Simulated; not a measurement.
# YF4: from a guess to a relaxed structure

Aim: relax a trial structure of YF4 and see where it ends.

Computed with an electronic-structure code (DFT PBE, scalar-relativistic, plane waves, PAW, unless a step's input says otherwise).

### Step 1. The starting structure

Symmetry: P-3m1, No. 164, trigonal system. The conventional cell has a = 2.825 Å, b = 2.825 Å, c = 9.082 Å, α = 90.00°, β = 90.00°, γ = 120.00°. Y (site symmetry -3m) has 6 F at 2.04 Å as nearest neighbours. F (site symmetry 3m) is surrounded by 3 Y at 2.04 Å. Around F (site symmetry 3m) lie 12 F at 2.74 to 2.82 Å.

Structure file:

```
CELL_PARAMETERS angstrom
2.82457 0.00000 0.00000
-1.41228 2.44615 0.00000
0.00000 0.00000 9.08234
ATOMIC_POSITIONS crystal
Y 0.00000 0.00000 0.00000
F 0.33333 0.66667 0.86586
F 0.33333 0.66667 0.37680
F 0.66667 0.33333 0.13414
F 0.66667 0.33333 0.62320
```

The cell is invented: species swapped into a database cell of Co4H (P-3m1, No. 164), with F on the Co sites and Y on the H sites. Lengths come from tabulated atomic sizes and are only a guess.

### Step 2. A first look at the guess

File input.yaml:

```yaml
crystal:
  lattice:
    - [2.82456513, 0.0, 0.0]
    - [-1.41228257, 2.44614516, 0.0]
    - [0.0, 0.0, 9.0823366]
  atoms:
    - { symbol: "Y", position: [0.0, 0.0, 0.0] }
    - { symbol: F, position: [0.33333333, 0.66666667, 0.86585528] }
    - { symbol: F, position: [0.33333333, 0.66666667, 0.37679535] }
    - { symbol: F, position: [0.66666667, 0.33333333, 0.13414472] }
    - { symbol: F, position: [0.66666667, 0.33333333, 0.62320465] }
basis:
  ecutwfc: 420
kpoints:
  mp_grid: { grid: [6, 6, 2] }
hamiltonian:
  xc: pbe
scf:
  occupations: { method: gaussian, width: 0.1 }
  lower_state_search: "off"
output:
  forces: true
  stress: true
  eigenvalues: true
```

Started as:

```bash
$ dft run input.yaml --threads 1 --pin off --max-ram 2560MiB --backend cpu --events-out ev --progress --plain --runs-dir out
```

The program printed, cut to the lines that bear on the results:

```text
Warning: RAYON_NUM_THREADS=1 ignored (pool sized by the plan → 1); use --threads N
[...]
Pseudopotentials: kind: paw
Pseudopotential: Y, paw, valence charge 11, recommended cutoff 420 eV (normal), Y.paw
Pseudopotential: F, paw, valence charge 7, recommended cutoff 420 eV (normal), F.paw
Functional definition: PBE
[...]
Crystal: 5 atoms, lattice volume = 62.753 Å³
Basis set: ecut = 420 eV, 1255 PW (Γ), exchange–correlation on 40×40×128 points (8 copies of the dense FFT grid, shifted against one another)
Bands: 25, of which v1, the nominal top of the filled ones, is band 20 counted from 1 (19 counted from 0)
Symmetry: 12 space group operations
Space group: P-3m1 (ITA 164), of the structure as read, at distance tolerance 4.0e-5 Å
[...]
SCF converged after 10 iterations
Free energy (F): -7075.838038 eV
[...]
E sigma→0 (E₀):  -7075.807867 eV
Entropy (-TS):   -0.060342 eV (-12.068 meV/atom)
Fermi energy:    5.065156 eV
[...]
--- Forces (eV/Å), atoms counted from 1 ---
  atom   1  Y      0.00000000     0.00000000     0.00000000
  atom   2  F      0.00000000    -0.00000000    -4.20024871
  atom   3  F     -0.00000000    -0.00000000    -0.15945537
  atom   4  F     -0.00000000     0.00000000     4.20024871
  atom   5  F      0.00000000     0.00000000     0.15945537
[...]
--- Stress (GPa, compression-positive) ---
       54.339320       0.000000      -0.000000
        0.000000      54.339320       0.000000
       -0.000000       0.000000      22.829622
  P = ⅓ Tr σ = 43.8361 GPa (438.361 kbar)
--- Band table (eV; the first three rows and the last of 14) ---
[... band rows left out ...]
[...]
```

It took 0.55 s on 1 thread of AMD EPYC 9R45 (Zen 5), shared host; peak memory 0.34 GiB.

Read-out: pressure 43.8 GPa, largest force 4.20 eV/Å, gap on this mesh none (metal). A cheap, loose relaxation comes first.

### Step 3. Spin check on a coarse mesh

File input.yaml:

```yaml
crystal:
  lattice:
    - [2.82456513, 0.0, 0.0]
    - [-1.41228257, 2.44614516, 0.0]
    - [0.0, 0.0, 9.0823366]
  atoms:
    - { symbol: "Y", position: [0.0, 0.0, 0.0] }
    - { symbol: F, position: [0.33333333, 0.66666667, 0.86585528], spin: 1.0 }
    - { symbol: F, position: [0.33333333, 0.66666667, 0.37679535], spin: 1.0 }
    - { symbol: F, position: [0.66666667, 0.33333333, 0.13414472], spin: 1.0 }
    - { symbol: F, position: [0.66666667, 0.33333333, 0.62320465], spin: 1.0 }
basis:
  ecutwfc: 420
kpoints:
  mp_grid: { grid: [6, 6, 2] }
hamiltonian:
  xc: pbe
scf:
  occupations: { method: gaussian, width: 0.1 }
  lower_state_search: "off"
output:
  forces: true
  stress: true
  eigenvalues: true
  populations: true
magnetization:
  spin_polarized: true
```

Started as:

```bash
$ dft run input.yaml --threads 1 --pin off --max-ram 2560MiB --backend cpu --events-out ev --progress --plain --runs-dir out
```

The program printed, cut to the lines that bear on the results:

```text
[...]
SCF converged after 27 iterations
Magnetization: 1.5064 μB (20.2532 up, 18.7468 down)
Absolute magnetization: 1.7124 μB (∫|ρ↑−ρ↓|, with the PAW one-centre terms)
Spin contamination: 0.0837 ħ² per cell (⟨S²⟩ above its minimum at these occupations)
[...]
        0.000000      53.865453       0.000000
       -0.000000       0.000000      25.855023
  P = ⅓ Tr σ = 44.5286 GPa (445.286 kbar)
--- Band table (eV; the first three rows and the last of 28) ---
[... band rows left out ...]
[...]
--- Löwdin populations: 5 sites ---
  site symbol       q [e]    m [muB]
     0      Y     10.1253    -0.0785
     1      F      7.2162    -0.0050
     2      F      7.1659     0.8015
     3      F      7.2162    -0.0050
     4      F      7.1659     0.8015
  spilling = 0.002832 (of n_electrons = 39.000000)
```

Wall time 1.9 s (1 thread of AMD EPYC 9R45 (Zen 5), shared host); peak memory 0.36 GiB.

By site:

```tsv
atom	moment in the atom's sphere (μB)	Löwdin electrons
Y1	-0.02	10.13
F2	-0.01	7.22
F3	0.80	7.17
F4	-0.01	7.22
F5	0.80	7.17
```

The same cell is solved with trial moments on F. The largest site moment that stays is 0.80 μB and the cell's total 1.51 μB. The workflow keeps spin only above 0.25 μB on a site, so spin is kept from here on.

[end of part 1 of 4]
